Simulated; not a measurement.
# The cluster C₃B₂: removing and adding an electron

Aim: the energy of removing and adding an electron for the cluster C₃B₂, by energy differences, and how well orbital energies stand in for it.

Method: as each input shows; program: unnamed code, Gaussian basis.

Plan: charge +1 doublet, at the geometry of the singlet (PBE0-D4/def2-TZVP, PBE-D4/def2-TZVP, r2SCAN-D4/def2-TZVP, r2SCANh-D4/def2-TZVP, B97M-V/def2-TZVP, LDA/def2-TZVP, ωB97X-V/def2-TZVP, BLYP-D4/def2-TZVP, LC-ωPBE(0.10)/def2-TZVP, LC-ωPBE(0.15)/def2-TZVP, LC-ωPBE(0.20)/def2-TZVP, LC-ωPBE(0.30)/def2-TZVP, CCSD(T)/def2-TZVPP); charge -1 doublet, at the geometry of the singlet (PBE0-D4/def2-TZVPD, PBE-D4/def2-TZVPD, r2SCAN-D4/def2-TZVPD, LC-ωPBE(0.10)/def2-TZVP, LC-ωPBE(0.15)/def2-TZVP, LC-ωPBE(0.20)/def2-TZVP, LC-ωPBE(0.30)/def2-TZVP); charge -1 doublet, relaxed (PBE0-D4/def2-TZVPD, PBE-D4/def2-TZVPD); the starting singlet's energies come from earlier runs.

1 further run of the same task is left out (it didn't finish).

## Step 1: The structure

The geometry is that of the singlet, from an earlier relaxation (r2SCAN-D4/def2-SVP). At that level it is the lowest of the isomers that a small search found.

5 atoms, charge 0, spin multiplicity 1.

Atoms are counted from 1 here; the program's logs count them from 0.

Bond lengths: B1–B2 1.701 Å, B1–C4 1.412 Å, B1–C5 1.652 Å, B2–C3 1.412 Å, B2–C5 1.652 Å, C3–C5 1.371 Å, C4–C5 1.371 Å. Angles: B2–B1–C4 111.4°, B2–B1–C5 59.0°, C4–B1–C5 52.4°, B1–B2–C3 111.4°, B1–B2–C5 59.0°, C3–B2–C5 52.4°, B2–C3–C5 72.8°, B1–C4–C5 72.8°, B1–C5–B2 62.0°, B1–C5–C3 116.7°, B1–C5–C4 54.7°, B2–C5–C3 54.7°, B2–C5–C4 116.7°, C3–C5–C4 171.5°.

## Step 2: Charge +1 doublet at the fixed geometry, first pass, PBE0-D4/def2-SVP

The input, in.yaml:

```yaml
crystal:
  periodic: [false, false, false]
  atoms:
    - {symbol: B, position_ang: [0.250085, -1.146106, -0.039326]}
    - {symbol: B, position_ang: [1.129858, 0.309580, -0.072818]}
    - {symbol: C, position_ang: [0.275851, 1.430878, 0.009623]}
    - {symbol: C, position_ang: [-1.138016, -0.908235, 0.060446]}
    - {symbol: C, position_ang: [-0.517777, 0.313882, 0.042075]}
basis:
  gaussian: {orbitals: def2-SVP}
total_charge: 1
magnetization: {spin_polarized: true, initial_magnetization: 1}
hamiltonian: {xc: pbe0, dispersion: d4}
output: {orbitals: {seedname: orbitals}}
```

Command:

```console
dft run in.yaml --threads 2 --pin off --events-out ev --progress --plain --max-ram 4352MiB
```

Output, shortened:

```text
Functional definition: PBE0
  name "PBE0"
  cite "Adamo & Barone, J. Chem. Phys. 110, 6158 (1999) doi:10.1063/1.478522"
  cite "Perdew, Burke & Ernzerhof, Phys. Rev. Lett. 77, 3865 (1996) doi:10.1103/PhysRevLett.77.3865"
  parent pbe
[...]
782 factors; their error is unknown
[...]
mean field -4435.76352227 eV, -163.0113027751 hartree, gradient 8.9e-6 eV, S^2 1.037344; 9 other end points of the search recorded, 0 dependent functions left out
reference -4435.76354275 eV, -163.0113035276 hartree; 14, 13 occupied and 56, 57 virtual orbitals, 782 factors
Total energy: -4435.84328310 eV, -163.0142339314 hartree
```

Wall time 6 s (2 threads of Arm Neoverse V1, shared host).

HOMO -14.67 eV, LUMO -11.54 eV (over both spins); ⟨S²⟩ 1.037 (pure: 0.75); the next solution that the search met lies 0.028 eV higher. Doubts: spin contamination.

## Step 3: Charge +1 doublet at the fixed geometry, PBE0-D4/def2-TZVP

start.molden holds the orbitals of an earlier run on this state, given as this run's starting guess.

in.yaml: that of step 2 with these lines changed.

```diff
@@ -9,3 +9,3 @@
 basis:
-  gaussian: {orbitals: def2-SVP}
+  gaussian: {orbitals: def2-TZVP, initial_orbitals: start.molden}
 total_charge: 1
@@ -13,2 +13,3 @@
 hamiltonian: {xc: pbe0, dispersion: d4}
+scf: {omitted_lower_state_checks: [starts]}
 output: {orbitals: {seedname: orbitals}}
```

Same command.

Output, shortened:

```text
Functional definition: PBE0
  name "PBE0"
  cite "Adamo & Barone, J. Chem. Phys. 110, 6158 (1999) doi:10.1063/1.478522"
  cite "Perdew, Burke & Ernzerhof, Phys. Rev. Lett. 77, 3865 (1996) doi:10.1103/PhysRevLett.77.3865"
  parent pbe
[...]
878 factors; their error is unknown
[...]
mean field -4440.53006905 eV, -163.1864701382 hartree, gradient 9.0e-6 eV, S^2 0.993582; 0 other end points of the search recorded, 0 dependent functions left out
reference -4440.53009856 eV, -163.1864712226 hartree; 14, 13 occupied and 141, 142 virtual orbitals, 878 factors
Total energy: -4440.60983891 eV, -163.1894016264 hartree
Checks for a lower state left out: starts
```

Wall time 4.8 s (2 threads of Arm Neoverse V1, shared host).

HOMO -14.67 eV, LUMO -11.44 eV (over both spins); ⟨S²⟩ 0.994 (pure: 0.75). Doubts: spin contamination.

## Step 4: Charge +1 doublet at the fixed geometry, PBE-D4/def2-TZVP

in.yaml: that of step 3 with these lines changed.

```diff
@@ -12,3 +12,3 @@
 magnetization: {spin_polarized: true, initial_magnetization: 1}
-hamiltonian: {xc: pbe0, dispersion: d4}
+hamiltonian: {xc: pbe, dispersion: d4}
 scf: {omitted_lower_state_checks: [starts]}
```

Same command.

Output, shortened:

```text
Functional definition: PBE
  name "PBE"
  cite "Perdew, Burke & Ernzerhof, Phys. Rev. Lett. 77, 3865 (1996) doi:10.1103/PhysRevLett.77.3865"
  parent pbe
[...]
878 factors; their error is unknown
[...]
mean field -4440.62402224 eV, -163.1899228543 hartree, gradient 1.5e-5 eV, S^2 0.757291; 0 other end points of the search recorded, 0 dependent functions left out
reference -4440.62406087 eV, -163.1899242740 hartree; 14, 13 occupied and 141, 142 virtual orbitals, 878 factors
Total energy: -4440.72087835 eV, -163.1934822506 hartree
Checks for a lower state left out: starts
```

It took 3.4 s on 2 threads of Arm Neoverse V1, shared host.

From the report: HOMO -13.62 eV, LUMO -12.60 eV (over both spins); ⟨S²⟩ 0.757 (pure: 0.75).

## Step 5: Charge +1 doublet at the fixed geometry, r2SCAN-D4/def2-TZVP

in.yaml: that of step 4 with these lines changed.

```diff
@@ -12,3 +12,3 @@
 magnetization: {spin_polarized: true, initial_magnetization: 1}
-hamiltonian: {xc: pbe, dispersion: d4}
+hamiltonian: {xc: r2scan, dispersion: d4}
 scf: {omitted_lower_state_checks: [starts]}
```

The command is unchanged.

Output, shortened:

```text
Functional definition: r2SCAN
  name "r2SCAN"
  cite "Furness, Kaplan, Ning, Perdew & Sun, J. Phys. Chem. Lett. 11, 8208 (2020) doi:10.1021/acs.jpclett.0c02405"
  cite "Furness, Kaplan, Ning, Perdew & Sun, J. Phys. Chem. Lett. 11, 9248 (2020) doi:10.1021/acs.jpclett.0c03077"
  parent r2scan
[...]
878 factors; their error is unknown
[...]
mean field -4443.84482474 eV, -163.3082851628 hartree, gradient 5.5e-6 eV, S^2 0.770459; 0 other end points of the search recorded, 0 dependent functions left out
reference -4443.84483849 eV, -163.3082856682 hartree; 14, 13 occupied and 141, 142 virtual orbitals, 878 factors
Total energy: -4443.86539370 eV, -163.3090410582 hartree
Checks for a lower state left out: starts
```

Wall time 14 s (2 threads of Arm Neoverse V1, shared host).

Report: HOMO -13.80 eV, LUMO -12.13 eV (over both spins); ⟨S²⟩ 0.770 (pure: 0.75).

## Step 6: Charge +1 doublet at the fixed geometry, r2SCANh-D4/def2-TZVP

in.yaml: that of step 5 with these lines changed.

```diff
@@ -12,3 +12,3 @@
 magnetization: {spin_polarized: true, initial_magnetization: 1}
-hamiltonian: {xc: r2scan, dispersion: d4}
+hamiltonian: {xc: {name: r2SCANh}, dispersion: d4}
 scf: {omitted_lower_state_checks: [starts]}
```

Launched as before.

Output, shortened:

```text
Functional definition: r2SCANh
  name "r2SCANh"
  cite "Bursch, Neugebauer, Ehlert & Grimme, J. Chem. Phys. 156, 134105 (2022) doi:10.1063/5.0086040"
  cite "Furness, Kaplan, Ning, Perdew & Sun, J. Phys. Chem. Lett. 11, 8208 (2020) doi:10.1021/acs.jpclett.0c02405"
  cite "Furness, Kaplan, Ning, Perdew & Sun, J. Phys. Chem. Lett. 11, 9248 (2020) doi:10.1021/acs.jpclett.0c03077"
  parent r2scan
[...]
878 factors; their error is unknown
[...]
mean field -4443.49381135 eV, -163.2953856588 hartree, gradient 2.2e-5 eV, S^2 0.975784; 0 other end points of the search recorded, 0 dependent functions left out
reference -4443.49382410 eV, -163.2953861275 hartree; 14, 13 occupied and 141, 142 virtual orbitals, 878 factors
Total energy: -4443.51589829 eV, -163.2961973389 hartree
Checks for a lower state left out: starts
```

Run time: 13 s. Hardware: 2 threads of Arm Neoverse V1, shared host.

Report: HOMO -14.23 eV, LUMO -11.72 eV (over both spins); ⟨S²⟩ 0.976 (pure: 0.75). Doubts: spin contamination.

## Step 7: Charge +1 doublet at the fixed geometry, B97M-V/def2-TZVP

in.yaml: that of step 6 with these lines changed.

```diff
@@ -12,3 +12,3 @@
 magnetization: {spin_polarized: true, initial_magnetization: 1}
-hamiltonian: {xc: {name: r2SCANh}, dispersion: d4}
+hamiltonian: {xc: {name: B97M-V}}
 scf: {omitted_lower_state_checks: [starts]}
```

The command is unchanged.

Output, shortened:

```text
Functional definition: B97M-V
  name "B97M-V"
  cite "Mardirossian & Head-Gordon, J. Chem. Phys. 142, 074111 (2015) doi:10.1063/1.4907719"
  cite "Becke, J. Chem. Phys. 107, 8554 (1997) doi:10.1063/1.475007"
  cite "Vydrov & Van Voorhis, J. Chem. Phys. 133, 244103 (2010) doi:10.1063/1.3521275"
  # Of w^i u^j: cxij and so on, Table III.
[...]
  gx(w, u) = cx00 + cx01*u + cx02*u^2 + (cx10 + cx11*u)*w
[...]
      + integral(e_c_pw_mod_opposite_spin*gos(b97_w_opposite, b97_u_opposite)) + vv10(b, c)
[...]
878 factors; their error is unknown
[...]
mean field -4447.68500297 eV, -163.4494091101 hartree, gradient 1.8e-5 eV, S^2 0.763857; 0 other end points of the search recorded, 0 dependent functions left out
reference -4447.68505991 eV, -163.4494112024 hartree; 14, 13 occupied and 141, 142 virtual orbitals, 878 factors
Total energy: -4447.68505991 eV, -163.4494112024 hartree
Checks for a lower state left out: starts
```

It took 11 s on 2 threads of Arm Neoverse V1, shared host.

From the report: HOMO -13.82 eV, LUMO -12.05 eV (over both spins); ⟨S²⟩ 0.764 (pure: 0.75).

## Step 8: Charge +1 doublet at the fixed geometry, LDA/def2-TZVP

in.yaml: that of step 7 with these lines changed.

```diff
@@ -12,3 +12,3 @@
 magnetization: {spin_polarized: true, initial_magnetization: 1}
-hamiltonian: {xc: {name: B97M-V}}
+hamiltonian: {xc: lda}
 scf: {omitted_lower_state_checks: [starts]}
```

Same command.

Output, shortened:

```text
Functional definition: SPW92
  name "SPW92"
  cite "Dirac, Proc. Camb. Phil. Soc. 26, 376 (1930) doi:10.1017/S0305004100016108"
  cite "Slater, Phys. Rev. 81, 385 (1951) doi:10.1103/PhysRev.81.385"
  cite "Perdew & Wang, Phys. Rev. B 45, 13244 (1992) doi:10.1103/PhysRevB.45.13244"
[...]
878 factors; their error is unknown
[...]
mean field -4402.87917393 eV, -161.8028252634 hartree, gradient 1.9e-5 eV, S^2 0.753867; 0 other end points of the search recorded, 0 dependent functions left out
reference -4402.87921027 eV, -161.8028265986 hartree; 14, 13 occupied and 141, 142 virtual orbitals, 878 factors
Total energy: -4402.87921027 eV, -161.8028265986 hartree
Checks for a lower state left out: starts
```

It took 1.8 s on 2 threads of Arm Neoverse V1, shared host.

Report: HOMO -13.71 eV, LUMO -13.03 eV (over both spins); ⟨S²⟩ 0.754 (pure: 0.75).

## Step 9: Charge +1 doublet at the fixed geometry, ωB97X-V/def2-TZVP

in.yaml: that of step 8 with these lines changed.

```diff
@@ -12,3 +12,3 @@
 magnetization: {spin_polarized: true, initial_magnetization: 1}
-hamiltonian: {xc: lda}
+hamiltonian: {xc: {name: wB97X-V}}
 scf: {omitted_lower_state_checks: [starts]}
```

Launched as before.

Output, shortened:

```text
Functional definition: wB97X-V
  name "wB97X-V"
  cite "Mardirossian & Head-Gordon, Phys. Chem. Chem. Phys. 16, 9904 (2014) doi:10.1039/C3CP54374A"
  cite "Becke, J. Chem. Phys. 107, 8554 (1997) doi:10.1063/1.475007"
  cite "Vydrov & Van Voorhis, J. Chem. Phys. 133, 244103 (2010) doi:10.1063/1.3521275"
[...]
      + integral(e_c_pw_opposite_spin*poly(b97_u_opposite, cos0, cos1)) + vv10(b, c)
[...]
878 factors; their error is unknown
209 factors; integrals over basis functions are off by at most 9.0e-6 eV
[...]
mean field -4444.67572375 eV, -163.3388201384 hartree, gradient 1.3e-5 eV, S^2 1.047773; 0 other end points of the search recorded, 0 dependent functions left out
reference -4444.67572212 eV, -163.3388200784 hartree; 14, 13 occupied and 141, 142 virtual orbitals, 878 factors
Total energy: -4444.67572212 eV, -163.3388200784 hartree
Checks for a lower state left out: starts
```

It took 22 s on 2 threads of Arm Neoverse V1, shared host; peak memory 0.55 GiB.

Report: HOMO -16.81 eV, LUMO -9.24 eV (over both spins); ⟨S²⟩ 1.048 (pure: 0.75). Doubts: spin contamination.

## Step 10: Charge +1 doublet at the fixed geometry, BLYP-D4/def2-TZVP

in.yaml: that of step 9 with these lines changed.

```diff
@@ -12,3 +12,3 @@
 magnetization: {spin_polarized: true, initial_magnetization: 1}
-hamiltonian: {xc: {name: wB97X-V}}
+hamiltonian: {xc: {name: BLYP}, dispersion: d4}
 scf: {omitted_lower_state_checks: [starts]}
```

Launched as before.

Output, shortened:

```text
Functional definition: BLYP
  name "BLYP"
  cite "Becke, Phys. Rev. A 38, 3098 (1988) doi:10.1103/PhysRevA.38.3098"
  cite "Lee, Yang & Parr, Phys. Rev. B 37, 785 (1988) doi:10.1103/PhysRevB.37.785"
[...]
878 factors; their error is unknown
[...]
mean field -4445.30783468 eV, -163.3620497867 hartree, gradient 1.9e-5 eV, S^2 0.756534; 0 other end points of the search recorded, 0 dependent functions left out
reference -4445.30812830 eV, -163.3620605771 hartree; 14, 13 occupied and 141, 142 virtual orbitals, 878 factors
Total energy: -4445.53136833 eV, -163.3702644969 hartree
Checks for a lower state left out: starts
```

It took 3.8 s on 2 threads of Arm Neoverse V1, shared host.

Report: HOMO -13.46 eV, LUMO -12.41 eV (over both spins); ⟨S²⟩ 0.757 (pure: 0.75).

## Step 11: Charge +1 doublet at the fixed geometry, LC-ωPBE(0.10)/def2-TZVP

in.yaml: that of step 10 with these lines changed.

```diff
@@ -12,3 +12,3 @@
 magnetization: {spin_polarized: true, initial_magnetization: 1}
-hamiltonian: {xc: {name: BLYP}, dispersion: d4}
+hamiltonian: {xc: {name: LC-wPBE, parameters: {omega: 0.1/bohr}}}
 scf: {omitted_lower_state_checks: [starts]}
```

Same command.

Output, shortened:

```text
Functional definition: LC-wPBE
  name "LC-wPBE"
  cite "Vydrov & Scuseria, J. Chem. Phys. 125, 234109 (2006) doi:10.1063/1.2409292"
  cite "Heyd & Scuseria, J. Chem. Phys. 120, 7274 (2004) doi:10.1063/1.1668634"
  cite "Ernzerhof & Perdew, J. Chem. Phys. 109, 3313 (1998) doi:10.1063/1.476928"
  cite "Perdew, Burke & Ernzerhof, Phys. Rev. Lett. 77, 3865 (1996) doi:10.1103/PhysRevLett.77.3865"
  parent pbe
[...]
  with omega = 0.1/bohr from the input
[...]
878 factors; their error is unknown
62 factors; integrals over basis functions are off by at most 5.4e-7 eV
[...]
mean field -4441.54561383 eV, -163.2237907204 hartree, gradient 1.8e-5 eV, S^2 0.758348; 0 other end points of the search recorded, 0 dependent functions left out
reference -4441.54561396 eV, -163.2237907252 hartree; 14, 13 occupied and 141, 142 virtual orbitals, 878 factors
Total energy: -4441.54561396 eV, -163.2237907252 hartree
Checks for a lower state left out: starts
```

It took 8.5 s on 2 threads of Arm Neoverse V1, shared host.

Report: HOMO -15.03 eV, LUMO -11.15 eV (over both spins); ⟨S²⟩ 0.758 (pure: 0.75).

## Step 12: Charge +1 doublet at the fixed geometry, LC-ωPBE(0.15)/def2-TZVP

in.yaml: that of step 11 with these lines changed.

```diff
@@ -12,3 +12,3 @@
 magnetization: {spin_polarized: true, initial_magnetization: 1}
-hamiltonian: {xc: {name: LC-wPBE, parameters: {omega: 0.1/bohr}}}
+hamiltonian: {xc: {name: LC-wPBE, parameters: {omega: 0.15/bohr}}}
 scf: {omitted_lower_state_checks: [starts]}
```

Launched as before.

Output, shortened:

```text
Functional definition: LC-wPBE
  name "LC-wPBE"
  cite "Vydrov & Scuseria, J. Chem. Phys. 125, 234109 (2006) doi:10.1063/1.2409292"
  cite "Heyd & Scuseria, J. Chem. Phys. 120, 7274 (2004) doi:10.1063/1.1668634"
  cite "Ernzerhof & Perdew, J. Chem. Phys. 109, 3313 (1998) doi:10.1063/1.476928"
  cite "Perdew, Burke & Ernzerhof, Phys. Rev. Lett. 77, 3865 (1996) doi:10.1103/PhysRevLett.77.3865"
  parent pbe
[...]
  with omega = 0.15/bohr from the input
[...]
878 factors; their error is unknown
86 factors; integrals over basis functions are off by at most 7.8e-6 eV
[...]
mean field -4441.69198447 eV, -163.2291697423 hartree, gradient 1.4e-5 eV, S^2 0.759922; 0 other end points of the search recorded, 0 dependent functions left out
reference -4441.69198452 eV, -163.2291697443 hartree; 14, 13 occupied and 141, 142 virtual orbitals, 878 factors
Total energy: -4441.69198452 eV, -163.2291697443 hartree
Checks for a lower state left out: starts
```

It took 7 s on 2 threads of Arm Neoverse V1, shared host.

HOMO -15.56 eV, LUMO -10.58 eV (over both spins); ⟨S²⟩ 0.760 (pure: 0.75).

## Step 13: Charge +1 doublet at the fixed geometry, LC-ωPBE(0.20)/def2-TZVP

in.yaml: that of step 12 with these lines changed.

```diff
@@ -12,3 +12,3 @@
 magnetization: {spin_polarized: true, initial_magnetization: 1}
-hamiltonian: {xc: {name: LC-wPBE, parameters: {omega: 0.15/bohr}}}
+hamiltonian: {xc: {name: LC-wPBE, parameters: {omega: 0.2/bohr}}}
 scf: {omitted_lower_state_checks: [starts]}
```

Same command.

Output, shortened:

```text
Functional definition: LC-wPBE
  name "LC-wPBE"
  cite "Vydrov & Scuseria, J. Chem. Phys. 125, 234109 (2006) doi:10.1063/1.2409292"
  cite "Heyd & Scuseria, J. Chem. Phys. 120, 7274 (2004) doi:10.1063/1.1668634"
  cite "Ernzerhof & Perdew, J. Chem. Phys. 109, 3313 (1998) doi:10.1063/1.476928"
  cite "Perdew, Burke & Ernzerhof, Phys. Rev. Lett. 77, 3865 (1996) doi:10.1103/PhysRevLett.77.3865"
  parent pbe
[...]
  with omega = 0.2/bohr from the input
[...]
878 factors; their error is unknown
134 factors; integrals over basis functions are off by at most 1.2e-5 eV
[...]
mean field -4441.77581328 eV, -163.2322503942 hartree, gradient 7.1e-6 eV, S^2 0.762676; 0 other end points of the search recorded, 0 dependent functions left out
reference -4441.77581331 eV, -163.2322503953 hartree; 14, 13 occupied and 141, 142 virtual orbitals, 878 factors
Total energy: -4441.77581331 eV, -163.2322503953 hartree
Checks for a lower state left out: starts
```

Run time: 11 s. Hardware: 2 threads of Arm Neoverse V1, shared host.

From the report: HOMO -15.97 eV, LUMO -10.12 eV (over both spins); ⟨S²⟩ 0.763 (pure: 0.75).

## Step 14: Charge +1 doublet at the fixed geometry, LC-ωPBE(0.30)/def2-TZVP

in.yaml: that of step 13 with these lines changed.

```diff
@@ -12,3 +12,3 @@
 magnetization: {spin_polarized: true, initial_magnetization: 1}
-hamiltonian: {xc: {name: LC-wPBE, parameters: {omega: 0.2/bohr}}}
+hamiltonian: {xc: {name: LC-wPBE, parameters: {omega: 0.3/bohr}}}
 scf: {omitted_lower_state_checks: [starts]}
```

Same command.

Output, shortened:

```text
Functional definition: LC-wPBE
  name "LC-wPBE"
  cite "Vydrov & Scuseria, J. Chem. Phys. 125, 234109 (2006) doi:10.1063/1.2409292"
  cite "Heyd & Scuseria, J. Chem. Phys. 120, 7274 (2004) doi:10.1063/1.1668634"
  cite "Ernzerhof & Perdew, J. Chem. Phys. 109, 3313 (1998) doi:10.1063/1.476928"
  cite "Perdew, Burke & Ernzerhof, Phys. Rev. Lett. 77, 3865 (1996) doi:10.1103/PhysRevLett.77.3865"
  parent pbe
[...]
  with omega = 0.3/bohr from the input
[...]
878 factors; their error is unknown
209 factors; integrals over basis functions are off by at most 9.0e-6 eV
[...]
mean field -4441.76508774 eV, -163.2318562381 hartree, gradient 1.6e-5 eV, S^2 1.094243; 0 other end points of the search recorded, 0 dependent functions left out
reference -4441.76508776 eV, -163.2318562386 hartree; 14, 13 occupied and 141, 142 virtual orbitals, 878 factors
Total energy: -4441.76508776 eV, -163.2318562386 hartree
Checks for a lower state left out: starts
```

Wall time 7 s (2 threads of Arm Neoverse V1, shared host).

From the report: HOMO -16.74 eV, LUMO -9.46 eV (over both spins); ⟨S²⟩ 1.094 (pure: 0.75). Doubts: spin contamination.

## Step 15: Charge +1 doublet at the fixed geometry, CCSD(T)/def2-TZVPP

in.yaml: that of step 14 with these lines changed.

```diff
@@ -9,7 +9,7 @@
 basis:
-  gaussian: {orbitals: def2-TZVP, initial_orbitals: start.molden}
+  gaussian: {orbitals: def2-TZVPP, initial_orbitals: start.molden}
 total_charge: 1
 magnetization: {spin_polarized: true, initial_magnetization: 1}
-hamiltonian: {xc: {name: LC-wPBE, parameters: {omega: 0.3/bohr}}}
-scf: {omitted_lower_state_checks: [starts]}
+correlation: {method: ccsd_t}
+scf: {omitted_lower_state_checks: [starts, cluster_reference]}
 output: {orbitals: {seedname: orbitals}}
```

Launched as before.

Output, shortened:

```text
Functional definition: HF
  name "HF"
  cite "Fock, Z. Phys. 61, 126 (1930) doi:10.1007/BF01340294"
  parent pbe
[...]
981 factors; integrals over basis functions are off by at most 8.4e-4 eV
[...]
mean field -4418.94679695 eV, -162.3932995183 hartree, gradient 2.2e-6 eV, S^2 1.791871; 0 other end points of the search recorded, 0 dependent functions left out
[...]
second order -14.11408468 eV of doubles, -0.00000000 eV of singles
cycle   1  -14.14077177 eV  change   -2.7e-2 eV  update   1.4e-1
[...]
cycle  17  -15.26476764 eV  change    1.6e-5 eV  update   1.0e-5
perturbative correction -1.21348650 eV, -0.0445948065 hartree
WARN: the results are in doubt because among natural orbitals full CI differs from the method by -0.092 eV
Total energy: -4435.42505109 eV, -162.9988641886 hartree
In doubt: among natural orbitals full CI differs from the method by -0.092 eV
Checks for a lower state left out: starts, cluster_reference
```

Wall time 69 s (2 threads of Arm Neoverse V1, shared host); peak memory 2.6 GiB.

Report: Hartree-Fock HOMO -17.05 eV, LUMO -6.76 eV (over both spins); ⟨S²⟩ 1.792 (pure: 0.75); T1 0.072. Doubts: state flagged by the program, large T1 diagnostic, spin contamination.

(Part 1 of 2 ends here.)
